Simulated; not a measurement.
**SiGeHO (doublet): correlated methods under varied settings**

Aim: run SiGeHO (doublet) at one geometry under a spread of methods and options, and see what each costs and gives.

Method: the settings change from run to run; program: unnamed code, Gaussian basis.

22 further runs of the same task are left out: 9 that didn't finish, 13 set aside as unsound or not needed.

### 1 What is computed

The geometry is a PBE0/def2-TZVP stationary point (not a proven minimum) of the parent state, kept for this charge and spin. No spin-orbit coupling is included. The filled d shell of Ge may be among the frozen orbitals whatever the setting's name suggests; the logs give the count.

4 atoms, charge 0, spin multiplicity 2.

Atoms are counted from 1 here; the program's logs count them from 0.

Bond lengths: Ge1–Si2 2.398 Å, Si2–O3 1.648 Å, O3–H4 0.961 Å. Angles: Ge1–Si2–O3 111.2°, Si2–O3–H4 119.3°.

As a file:

```
Ge    0.0000   -0.0870    1.0333
Si    0.0000    0.6235   -1.2570
O     0.0000   -0.6673   -2.2813
H     0.0000   -0.5139   -3.2303
```

### 2 HF/cc-pVDZ

in.yaml reads:

```yaml
crystal:
  periodic: [false, false, false]
  atoms:
    - {symbol: Ge, position_ang: [0.000000, -0.086975, 1.033304]}
    - {symbol: Si, position_ang: [0.000000, 0.623522, -1.256992]}
    - {symbol: O, position_ang: [0.000000, -0.667282, -2.281334]}
    - {symbol: H, position_ang: [0.000000, -0.513860, -3.230336]}
basis:
  gaussian: {orbitals: cc-pVDZ}
magnetization: {spin_polarized: true, initial_magnetization: 1}
hamiltonian: {xc: hf}
scf: {lower_state_search: full}
output: {forces: true, orbitals: {seedname: orbitals}}
```

On the command line:

```bash
dft run in.yaml --threads 1 --pin off --events-out ev --progress --plain --max-ram 2393MiB
```

What it wrote (excerpt; [...] marks lines left out):

```text
Functional definition: HF
  name "HF"
  cite "Fock, Z. Phys. 61, 126 (1930) doi:10.1007/BF01340294"
  parent pbe
[...]
685 factors; integrals over basis functions are off by at most 1.4e-3 eV
[...]
mean field -66387.11533808 eV, -2439.6814898715 hartree, gradient 5.0e-9 eV, S^2 1.619691; 21 other end points of the search recorded, 0 dependent functions left out
[...]
reference -66387.11533808 eV, -2439.6814898715 hartree; 28, 27 occupied and 36, 37 virtual orbitals, 685 factors
Total energy: -66387.11533808 eV, -2439.6814898715 hartree
Atom 0 at     0.000000    -0.086975     1.033304 Å, force     0.000000     0.078138     0.068980 eV/Å
Atom 1 at     0.000000     0.623522    -1.256992 Å, force    -0.000000     0.360329     0.428718 eV/Å
Atom 2 at     0.000000    -0.667282    -2.281334 Å, force     0.000000    -0.346144    -1.294822 eV/Å
Atom 3 at     0.000000    -0.513860    -3.230336 Å, force    -0.000000    -0.092324     0.797124 eV/Å
Dipole moment:     0.000000     0.131684    -0.578199 e Å
```

It took 19 s on 1 thread of Arm Neoverse V2, shared host.

From the report: ⟨S²⟩ of the determinant 1.620 (pure doublet: 0.75). The determinant is far from a pure spin state, so its energy mixes those of several spin states (harmless only where they are near-degenerate, as at dissociation).

### 3 BCCD(T)/STO-3G

in.yaml reads:

```yaml
crystal:
  periodic: [false, false, false]
  atoms:
    - {symbol: Ge, position_ang: [0.000000, -0.086975, 1.033304]}
    - {symbol: Si, position_ang: [0.000000, 0.623522, -1.256992]}
    - {symbol: O, position_ang: [0.000000, -0.667282, -2.281334]}
    - {symbol: H, position_ang: [0.000000, -0.513860, -3.230336]}
basis:
  gaussian: {orbitals: STO-3G}
magnetization: {spin_polarized: false, initial_magnetization: 1}
hamiltonian: {xc: {name: B3LYP}}
correlation: {method: bccd_t, electrons: valence}
scf: {lower_state_search: off}
```

Launched as before.

What it wrote (excerpt; [...] marks lines left out):

```text
Functional definition: B3LYP
  name "B3LYP"
  cite "Stephens, Devlin, Chabalowski & Frisch, J. Phys. Chem. 98, 11623 (1994) doi:10.1021/j100096a001"
  cite "Becke, Phys. Rev. A 38, 3098 (1988) doi:10.1103/PhysRevA.38.3098"
  cite "Lee, Yang & Parr, Phys. Rev. B 37, 785 (1988) doi:10.1103/PhysRevB.37.785"
  cite "Vosko, Wilk & Nusair, Can. J. Phys. 58, 1200 (1980) doi:10.1139/p80-159"
[...]
352 factors; integrals over basis functions are off by at most 3.9e-5 eV
[...]
mean field -65681.96880864 eV, -2413.7678328801 hartree, gradient 2.7e-6 eV, S^2 0.750000; 0 other end points of the search recorded, 0 dependent functions left out
15 core orbitals not correlated: weight in the atoms' cores, before any rotation towards them, 0.999 or more for the frozen orbitals, at most 0.000 for the correlated occupied ones
reference -65622.46033714 eV, -2411.5809368889 hartree; 13, 12 occupied and 5, 6 virtual orbitals, 352 factors
second order -3.38803854 eV of doubles, -0.98552017 eV of singles
cycle   1  -4.23946927 eV  change    9.1e-2 eV  update   1.6e-1
[...]
cycle  22  -4.81008442 eV  change    2.4e-5 eV  update   2.6e-5
perturbative correction -0.19435810 eV, -0.0071425285 hartree
Total energy: -65627.46477966 eV, -2411.7648467593 hartree
Checks for a lower state left out: stability, starts, cluster_reference, orbital_swaps, neighbouring_geometries, increment
```

It took 1.5 s on 1 thread of Arm Neoverse V2, shared host.

From the report: correlation -5.0044 eV; largest double amplitude 0.09.

### 4 HF/6-31G

in.yaml reads:

```yaml
crystal:
  periodic: [false, false, false]
  atoms:
    - {symbol: Ge, position_ang: [0.000000, -0.086975, 1.033304]}
    - {symbol: Si, position_ang: [0.000000, 0.623522, -1.256992]}
    - {symbol: O, position_ang: [0.000000, -0.667282, -2.281334]}
    - {symbol: H, position_ang: [0.000000, -0.513860, -3.230336]}
basis:
  gaussian: {orbitals: 6-31G}
magnetization: {spin_polarized: true, initial_magnetization: 1}
hamiltonian: {xc: hf}
output: {forces: true, orbitals: {seedname: orbitals}}
```

Same command.

What it wrote (excerpt; [...] marks lines left out):

```text
Functional definition: HF
  name "HF"
  cite "Fock, Z. Phys. 61, 126 (1930) doi:10.1007/BF01340294"
  parent pbe
[...]
497 factors; integrals over basis functions are off by at most 3.2e-4 eV
[...]
mean field -66376.37731148 eV, -2439.2868746726 hartree, gradient 1.8e-6 eV, S^2 1.456431; 12 other end points of the search recorded, 0 dependent functions left out
[...]
reference -66376.37731148 eV, -2439.2868746726 hartree; 28, 27 occupied and 25, 26 virtual orbitals, 497 factors
WARN: the results are in doubt because the forces break the atoms' symmetry
Total energy: -66376.37731148 eV, -2439.2868746726 hartree
Atom 0 at     0.000000    -0.086975     1.033304 Å, force     0.013224    -0.173262     0.705639 eV/Å
Atom 1 at     0.000000     0.623522    -1.256992 Å, force    -0.010135     1.875573     1.188871 eV/Å
Atom 2 at     0.000000    -0.667282    -2.281334 Å, force    -0.038339    -0.995972    -2.371344 eV/Å
Atom 3 at     0.000000    -0.513860    -3.230336 Å, force     0.035250    -0.706339     0.476835 eV/Å
Dipole moment:     0.004516     0.164439    -0.494565 e Å
In doubt: the forces break the atoms' symmetry
```

Run time: 8.5 s. Hardware: 1 thread of Arm Neoverse V2, shared host.

From the report: ⟨S²⟩ of the determinant 1.456 (pure doublet: 0.75). The determinant is far from a pure spin state, so its energy mixes those of several spin states (harmless only where they are near-degenerate, as at dissociation). Mind the lines of doubt at the end of the log.

### 5 NEVPT4(SD)(13,7)/STO-3G

in.yaml reads:

```yaml
crystal:
  periodic: [false, false, false]
  atoms:
    - {symbol: Ge, position_ang: [0.000000, -0.086975, 1.033304]}
    - {symbol: Si, position_ang: [0.000000, 0.623522, -1.256992]}
    - {symbol: O, position_ang: [0.000000, -0.667282, -2.281334]}
    - {symbol: H, position_ang: [0.000000, -0.513860, -3.230336]}
basis:
  gaussian: {orbitals: STO-3G, point_charges: [{charge: 0.50, position_ang: [4.693, 0.079, -0.012]}]}
magnetization: {spin_polarized: false, initial_magnetization: 1}
correlation: {method: fic_nevpt4_sd, electrons: outside_noble_gas, active_space: {window: {electrons: 13, orbitals: 7}}}
accuracy: high
```

The command is unchanged.

What it wrote (excerpt; [...] marks lines left out):

```text
Functional definition: HF
  name "HF"
  cite "Fock, Z. Phys. 61, 126 (1930) doi:10.1007/BF01340294"
  parent pbe
[...]
501 factors; integrals over basis functions are off by at most 6.5e-9 eV
[...]
mean field -65624.27174023 eV, -2411.6475047244 hartree, gradient 2.3e-8 eV, S^2 0.750000; 8 other end points of the search recorded, 0 dependent functions left out
reference -65624.27174023 eV, -2411.6475047244 hartree; 28, 27 occupied and 5, 6 virtual orbitals, 501 factors
state -65624.27174023 eV, -2411.6475047244 hartree
state -65624.27174023 eV, -2411.6475047244 hartree; corrected -65627.04290134 eV, -2411.7493430167 hartree
WARN: 6 active orbitals are nearly empty or full. The corrections depend on them more than the energy does, and are more stable in an active space without them
Total energy: -65627.04290134 eV, -2411.7493430167 hartree
```

It took 2 s on 1 thread of Arm Neoverse V2, shared host.

From the report: 7 determinants; active occupations 2.00, 2.00, 2.00, 2.00, 2.00, 2.00, 1.00. The report marks this result as in doubt.

### 6 CCSD(T) on ROHF/cc-pVDZ

in.yaml reads:

```yaml
crystal:
  periodic: [false, false, false]
  atoms:
    - {symbol: Ge, position_ang: [0.000000, -0.086975, 1.033304]}
    - {symbol: Si, position_ang: [0.000000, 0.623522, -1.256992]}
    - {symbol: O, position_ang: [0.000000, -0.667282, -2.281334]}
    - {symbol: H, position_ang: [0.000000, -0.513860, -3.230336]}
basis:
  gaussian: {orbitals: cc-pVDZ}
magnetization: {spin_polarized: false, initial_magnetization: 1}
correlation: {method: ccsd_t, electrons: valence}
accuracy: high
```

Launched as before.

What it wrote (excerpt; [...] marks lines left out):

```text
Functional definition: HF
  name "HF"
  cite "Fock, Z. Phys. 61, 126 (1930) doi:10.1007/BF01340294"
  parent pbe
[...]
1295 factors; integrals over basis functions are off by at most 4.4e-9 eV
[...]
mean field -66386.70434046 eV, -2439.6663859875 hartree, gradient 2.9e-8 eV, S^2 0.750000; 16 other end points of the search recorded, 0 dependent functions left out
[...]
determinant -66386.70434046 eV, -2439.6663859875 hartree, with singles and doubles -66396.86541025 eV, -2440.0397984147 hartree
determinant -66386.13965488 eV, -2439.6456341754 hartree, with singles and doubles -66396.24045418 eV, -2440.0168317029 hartree
determinant -66386.12718447 eV, -2439.6451758962 hartree, with singles and doubles -66396.53708783 eV, -2440.0277327885 hartree
determinant -66384.70795816 eV, -2439.5930202913 hartree, with singles and doubles -66395.53554008 eV, -2439.9909265877 hartree
[...]
determinant -66383.74639256 eV, -2439.5576834073 hartree, with singles and doubles -66394.39139383 eV, -2439.9488799883 hartree
determinant -66386.70434046 eV, -2439.6663859875 hartree, with singles and doubles -66396.88560320 eV, -2440.0405404923 hartree
determinant -66386.12718447 eV, -2439.6451758962 hartree, with singles and doubles -66396.55411159 eV, -2440.0283584000 hartree
unrestricted determinant -66387.11547779 eV, -2439.6814950058 hartree, S^2 1.6197
15 core orbitals not correlated: weight in the atoms' cores, before any rotation towards them, 1.000 or more for the frozen orbitals, at most 0.000 for the correlated occupied ones
reference -66386.70434046 eV, -2439.6663859875 hartree; 13, 12 occupied and 36, 37 virtual orbitals, 1295 factors
second order -9.19051031 eV of doubles, -0.04486466 eV of singles
cycle   1  -10.18126153 eV  change    1.2e-6 eV  update   2.9e-6
[...]
cycle  21  -10.18126380 eV  change   -1.3e-9 eV  update   1.8e-9
perturbative correction -0.35033143 eV, -0.0128744426 hartree
Total energy: -66397.23593569 eV, -2440.0534149738 hartree
```

Run time: 71 s. Hardware: 1 thread of Arm Neoverse V2, shared host; peak memory 0.32 GiB.

From the report: correlation -10.5316 eV; T1 0.043; largest double amplitude 0.10.

### 7 BCCD(T)/cc-pVDZ

Edit in.yaml of step 6 so:

```diff
@@ -9,4 +9,4 @@
   gaussian: {orbitals: cc-pVDZ}
-magnetization: {spin_polarized: false, initial_magnetization: 1}
-correlation: {method: ccsd_t, electrons: valence}
-accuracy: high
+magnetization: {spin_polarized: true, initial_magnetization: 1}
+hamiltonian: {xc: {name: PBE0}}
+correlation: {method: bccd_t, electrons: outside_noble_gas}
```

Same command.

What it wrote (excerpt; [...] marks lines left out):

```text
Functional definition: PBE0
  name "PBE0"
  cite "Adamo & Barone, J. Chem. Phys. 110, 6158 (1999) doi:10.1063/1.478522"
  cite "Perdew, Burke & Ernzerhof, Phys. Rev. Lett. 77, 3865 (1996) doi:10.1103/PhysRevLett.77.3865"
  parent pbe
[...]
685 factors; integrals over basis functions are off by at most 1.4e-3 eV
[...]
mean field -66444.10083644 eV, -2441.7756683100 hartree, gradient 8.0e-6 eV, S^2 1.367862; 17 other end points of the search recorded, 0 dependent functions left out
20 core orbitals not correlated: weight in the atoms' cores, before any rotation towards them, 1.000 or more for the frozen orbitals, at most 0.000 for the correlated occupied ones
reference -66386.46500399 eV, -2439.6575905344 hartree; 8, 7 occupied and 36, 37 virtual orbitals, 685 factors
second order -9.05516130 eV of doubles, -0.31105253 eV of singles
cycle   1  -9.34912240 eV  change    7.6e-3 eV  update   1.1e-1
[...]
cycle  23  -9.78172036 eV  change   -1.4e-6 eV  update   5.9e-6
perturbative correction -0.34156296 eV, -0.0125522072 hartree
Total energy: -66396.58828731 eV, -2440.0296143346 hartree
```

Run time: 38 s. Hardware: 1 thread of Arm Neoverse V2, shared host.

From the report: ⟨S²⟩ of the determinant 1.368 (pure doublet: 0.75); correlation -10.1233 eV; largest double amplitude 0.06. The determinant is far from a pure spin state, so its energy mixes those of several spin states (harmless only where they are near-degenerate, as at dissociation).

### 8 BCCD on UHF/cc-pVDZ

Edit in.yaml of step 7 so:

```diff
@@ -8,5 +8,5 @@
 basis:
-  gaussian: {orbitals: cc-pVDZ}
+  gaussian: {orbitals: cc-pVDZ, point_charges: [{charge: 1.00, position_ang: [4.182, -0.316, -0.854]}]}
 magnetization: {spin_polarized: true, initial_magnetization: 1}
-hamiltonian: {xc: {name: PBE0}}
-correlation: {method: bccd_t, electrons: outside_noble_gas}
+hamiltonian: {pseudopotentials: {relativity: none}}
+correlation: {method: bccd, electrons: outside_noble_gas}
```

Same command.

What it wrote (excerpt; [...] marks lines left out):

```text
Functional definition: HF
  name "HF"
  cite "Fock, Z. Phys. 61, 126 (1930) doi:10.1007/BF01340294"
  parent pbe
[...]
685 factors; integrals over basis functions are off by at most 1.2e-3 eV
[...]
mean field -66387.21422907 eV, -2439.6851240485 hartree, gradient 2.3e-6 eV, S^2 1.668877; 21 other end points of the search recorded, 0 dependent functions left out
determinant -66387.21422907 eV, -2439.6851240485 hartree, with singles and doubles -66396.49349157 eV, -2440.0261306554 hartree
determinant -66387.03255628 eV, -2439.6784476963 hartree, with singles and doubles -66396.44586527 eV, -2440.0243804212 hartree
determinant -66386.95913790 eV, -2439.6757496206 hartree, with singles and doubles -66396.10911314 eV, -2440.0120050086 hartree
determinant -66386.91880336 eV, -2439.6742673537 hartree, with singles and doubles -66396.39212723 eV, -2440.0224055846 hartree
[...]
determinant -66386.87543707 eV, -2439.6726736721 hartree, with singles and doubles -66396.51531681 eV, -2440.0269327181 hartree
determinant -66386.83358544 eV, -2439.6711356531 hartree, with singles and doubles -66396.14475551 eV, -2440.0133148416 hartree
determinant -66386.73644218 eV, -2439.6675657039 hartree, with singles and doubles -66396.44363021 eV, -2440.0242982844 hartree
determinant -66386.72729448 eV, -2439.6672295321 hartree, with singles and doubles -66396.50265734 eV, -2440.0264674913 hartree
20 core orbitals not correlated: weight in the atoms' cores, before any rotation towards them, 1.000 or more for the frozen orbitals, at most 0.000 for the correlated occupied ones
reference -66387.21422907 eV, -2439.6851240485 hartree; 8, 7 occupied and 36, 37 virtual orbitals, 685 factors
second order -8.33142406 eV of doubles, -0.00000000 eV of singles
cycle   1  -9.30614859 eV  change    7.3e-3 eV  update   3.1e-2
[...]
cycle  34  -9.30439102 eV  change   -3.5e-7 eV  update   1.1e-5
Total energy: -66396.51862010 eV, -2440.0270541118 hartree
```

It took 87 s on 1 thread of Arm Neoverse V2, shared host.

From the report: ⟨S²⟩ of the determinant 1.669 (pure doublet: 0.75); correlation -9.3044 eV; largest double amplitude 0.06. The determinant is far from a pure spin state, so its energy mixes those of several spin states (harmless only where they are near-degenerate, as at dissociation).

### 9 BCCD on ROHF/cc-pVDZ

in.yaml reads:

```yaml
crystal:
  periodic: [false, false, false]
  atoms:
    - {symbol: Ge, position_ang: [0.000000, -0.086975, 1.033304]}
    - {symbol: Si, position_ang: [0.000000, 0.623522, -1.256992]}
    - {symbol: O, position_ang: [0.000000, -0.667282, -2.281334]}
    - {symbol: H, position_ang: [0.000000, -0.513860, -3.230336]}
basis:
  gaussian: {orbitals: cc-pVDZ}
magnetization: {spin_polarized: false, initial_magnetization: 1}
correlation: {method: bccd, electrons: outside_noble_gas}
```

Same command.

What it wrote (excerpt; [...] marks lines left out):

```text
Functional definition: HF
  name "HF"
  cite "Fock, Z. Phys. 61, 126 (1930) doi:10.1007/BF01340294"
  parent pbe
[...]
685 factors; integrals over basis functions are off by at most 1.4e-3 eV
[...]
mean field -66386.70421668 eV, -2439.6663814387 hartree, gradient 1.0e-6 eV, S^2 0.750000; 16 other end points of the search recorded, 0 dependent functions left out
[...]
determinant -66386.70421668 eV, -2439.6663814387 hartree, with singles and doubles -66396.41301318 eV, -2440.0231731293 hartree
determinant -66386.13953839 eV, -2439.6456298941 hartree, with singles and doubles -66395.78459974 eV, -2440.0000793612 hartree
determinant -66386.12705894 eV, -2439.6451712828 hartree, with singles and doubles -66396.08930193 eV, -2440.0112769600 hartree
determinant -66384.70783126 eV, -2439.5930156277 hartree, with singles and doubles -66395.08462316 eV, -2439.9743556963 hartree
[...]
determinant -66383.74624582 eV, -2439.5576780147 hartree, with singles and doubles -66393.93717731 eV, -2439.9321878391 hartree
determinant -66386.70421668 eV, -2439.6663814387 hartree, with singles and doubles -66396.43237738 eV, -2440.0238847505 hartree
determinant -66386.12705894 eV, -2439.6451712828 hartree, with singles and doubles -66396.10602361 eV, -2440.0118914708 hartree
unrestricted determinant -66387.11533808 eV, -2439.6814898715 hartree, S^2 1.6197
20 core orbitals not correlated: weight in the atoms' cores, before any rotation towards them, 1.000 or more for the frozen orbitals, at most 0.000 for the correlated occupied ones
reference -66386.70421668 eV, -2439.6663814387 hartree; 8, 7 occupied and 36, 37 virtual orbitals, 685 factors
second order -8.72352379 eV of doubles, -0.04297061 eV of singles
cycle   1  -9.70978896 eV  change    1.8e-2 eV  update   3.2e-2
[...]
cycle  24  -9.71366900 eV  change    8.2e-6 eV  update   1.1e-5
Total energy: -66396.41788568 eV, -2440.0233521901 hartree
```

Run time: 38 s. Hardware: 1 thread of Arm Neoverse V2, shared host.

From the report: correlation -9.7137 eV; largest double amplitude 0.06.

### 10 CCSD on UHF/cc-pVDZ

Edit in.yaml of step 9 so:

```diff
@@ -9,3 +9,3 @@
   gaussian: {orbitals: cc-pVDZ}
-magnetization: {spin_polarized: false, initial_magnetization: 1}
-correlation: {method: bccd, electrons: outside_noble_gas}
+magnetization: {spin_polarized: true, initial_magnetization: 1}
+correlation: {method: ccsd, electrons: outside_noble_gas}
```

The command is unchanged.

What it wrote (excerpt; [...] marks lines left out):

```text
Functional definition: HF
  name "HF"
  cite "Fock, Z. Phys. 61, 126 (1930) doi:10.1007/BF01340294"
  parent pbe
[...]
685 factors; integrals over basis functions are off by at most 1.4e-3 eV
[...]
mean field -66387.11533808 eV, -2439.6814898715 hartree, gradient 5.0e-9 eV, S^2 1.619691; 39 other end points of the search recorded, 0 dependent functions left out
determinant -66387.11533808 eV, -2439.6814898715 hartree, with singles and doubles -66396.41938608 eV, -2440.0234073291 hartree
determinant -66386.91311512 eV, -2439.6740583147 hartree, with singles and doubles -66396.36643031 eV, -2440.0214612401 hartree
determinant -66386.86092387 eV, -2439.6721403216 hartree, with singles and doubles -66396.05715127 eV, -2440.0100954450 hartree
determinant -66386.73266890 eV, -2439.6674270385 hartree, with singles and doubles -66396.05587088 eV, -2440.0100483917 hartree
[...]
determinant -66386.35930152 eV, -2439.6537060404 hartree, with singles and doubles -66395.90133755 eV, -2440.0043693968 hartree
determinant -66386.33417088 eV, -2439.6527825065 hartree, with singles and doubles -66396.11728034 eV, -2440.0123051479 hartree
determinant -66386.77331958 eV, -2439.6689209233 hartree, with singles and doubles -66396.41042572 eV, -2440.0230780419 hartree
determinant -66386.77331958 eV, -2439.6689209233 hartree, with singles and doubles -66396.43268751 eV, -2440.0238961473 hartree
20 core orbitals not correlated: weight in the atoms' cores, before any rotation towards them, 1.000 or more for the frozen orbitals, at most 0.000 for the correlated occupied ones
reference -66387.11533808 eV, -2439.6814898715 hartree; 8, 7 occupied and 36, 37 virtual orbitals, 685 factors
second order -8.39371816 eV of doubles, -0.00000000 eV of singles
cycle   1  -9.33150967 eV  change    5.8e-6 eV  update   3.8e-6
Total energy: -66396.44684775 eV, -2440.0244165267 hartree
```

Run time: 1.8 min. Hardware: 1 thread of Arm Neoverse V2, shared host.

From the report: ⟨S²⟩ of the determinant 1.620 (pure doublet: 0.75); correlation -9.3315 eV; T1 0.054; largest double amplitude 0.06. The determinant is far from a pure spin state, so its energy mixes those of several spin states (harmless only where they are near-degenerate, as at dissociation).

### 11 The runs in one table

 † marks a result that the program doubts.

| level | correlated | functions | energy (eV) | time |
| --- | --- | --- | --- | --- |
| HF/cc-pVDZ |  | 64 | -66387.1153 | 19 s |
| BCCD(T)/STO-3G (on B3LYP orbitals) | valence | 33 | -65627.4648 | 1.5 s |
| HF/6-31G † |  | 53 | -66376.3773 | 8.5 s |
| NEVPT4(SD)(13,7)/STO-3G (beside a point charge) † | outside noble gas | 33 | -65627.0429 | 2 s |
| CCSD(T) on ROHF/cc-pVDZ | valence | 64 | -66397.2359 | 71 s |
| BCCD(T)/cc-pVDZ (on PBE0 orbitals) | outside noble gas | 64 | -66396.5883 | 38 s |
| BCCD on UHF/cc-pVDZ (beside a point charge) | outside noble gas | 64 | -66396.5186 | 87 s |
| BCCD on ROHF/cc-pVDZ | outside noble gas | 64 | -66396.4179 | 38 s |
| CCSD on UHF/cc-pVDZ | outside noble gas | 64 | -66396.4468 | 1.8 min |

### 12 Summary of results

| quantity | value |
| --- | --- |
| runs | 9 |
| quickest | BCCD(T)/STO-3G (on B3LYP orbitals), 1.5 s |
| slowest | CCSD on UHF/cc-pVDZ, 1.8 min |

In words: Total energies in different bases, with other cores or another treatment of relativity can't be set against each other. CCSD on UHF/cc-pVDZ took 68 times as long as BCCD(T)/STO-3G (on B3LYP orbitals); the jobs differ in more than the method.
